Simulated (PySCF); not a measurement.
# Astatine: the same states on changed settings

The task here is to estimate one member of a computed series from the others.

Method: unrestricted determinants in a Gaussian basis, no spin-orbit coupling in the energies. Code: PySCF 2.14.0.

## Starting point

```
Element                                   : astatine (Z = 85)
Basis                                     : def2-SVP with the def2 core potential (60 electrons) (4s4p2d, 26 functions)
Hamiltonian                               : a scalar-relativistic core potential
State 1                                   : At²⁺: [Xe] 4f14 5d10 6s2 6p3, high-spin 4S determinant
State 2                                   : At³⁺: [Xe] 4f14 5d10 6s2 6p2, high-spin 3P determinant
Methods                                   : UHF, M06-2X, LDA, MP2, CCSD(T)
Core shells frozen in the correlated runs : valence: 5s2 5p6 5d10 (for At²⁺)
```

Outer shells as boxes (Hund's rule):

At2+ [Xe] 4f14 5d10 6s2 6p3
```
[Xe] core
4f [↑↓][↑↓][↑↓][↑↓][↑↓][↑↓][↑↓]
5d [↑↓][↑↓][↑↓][↑↓][↑↓]
6s [↑↓]
6p [↑ ][↑ ][↑ ]
```

At3+ [Xe] 4f14 5d10 6s2 6p2
```
[Xe] core
4f [↑↓][↑↓][↑↓][↑↓][↑↓][↑↓][↑↓]
5d [↑↓][↑↓][↑↓][↑↓][↑↓]
6s [↑↓]
6p [↑ ][↑ ][  ]
```

The sound run (def2-SVP with ECP60, a scalar-relativistic core potential, symmetry-adapted start, fine grid, valence correlation) gave:

```tsv
species	method	energy (hartree)
At²⁺	UHF	-260.41149
At²⁺	M06-2X	-261.34559
At²⁺	LDA	-261.10352
At²⁺	MP2 (valence)	-260.44577
At²⁺	CCSD(T) (valence)	-260.45489
At³⁺	UHF	-259.37550
At³⁺	M06-2X	-260.28637
At³⁺	LDA	-260.04462
At³⁺	MP2 (valence)	-259.40168
At³⁺	CCSD(T) (valence)	-259.41092
```

One driver process ran all states and methods and kept the integrals in memory. Each run is shown as a PySCF script that sums up its settings (the driver passes frozen orbitals as a list and adds second-order terms of double hybrids); the logs are those of the runs themselves.

The first run:

The driver's launch:

```console
OMP_NUM_THREADS=1 python atomrun2.py TASK.json OUT
```

The input, input.py:

```python
from pyscf import gto, scf, dft, mp, cc
import basis_set_exchange as bse
txt = bse.get_basis("def2-SVP", elements=["At"], fmt="nwchem", header=False)
cut = txt.index("\nECP")
mol = gto.M(atom="At 0 0 0", charge=2, spin=3, symmetry="D2h",
            basis=gto.basis.parse(txt[:cut]),
            ecp={"At": gto.basis.parse_ecp(txt[cut:])})
mf = scf.UHF(mol)
mf.irrep_nelec = {'Ag': (4, 4), 'B1g': (1, 1), 'B2g': (1, 1), 'B3g': (1, 1), 'B1u': (2, 1), 'B2u': (2, 1), 'B3u': (2, 1)}
mf.init_guess = "1e"
mf.max_cycle = 50
mf.kernel()
```

Among the steps run: Changed run, At²⁺: the ladder of methods; Changed run, At³⁺.

One table of the session follows, with a row left open; its other results are not shown here.

Ionisation energy of At²⁺:

```
 method  sound run (eV)
    UHF          28.191
 M06-2X          28.823
    LDA          28.814
    MP2          28.411
SCS-MP2          28.333
   CCSD               ?
CCSD(T)          28.408
```

Estimate the missing values for CCSD.

**Answer.** sound run (eV): 28.405. In the column «sound run (eV)» it lies between SCS-MP2 (28.333) and CCSD(T) (28.408).

Time and hardware: 16 of the runs behind this (PySCF) took 0.05 to 0.89 s of wall time each (median 0.12 s), on one thread of Arm Neoverse V2. The hosts were shared with other jobs, which can slow a run. Work shared with other runs, such as the integrals, isn't counted.
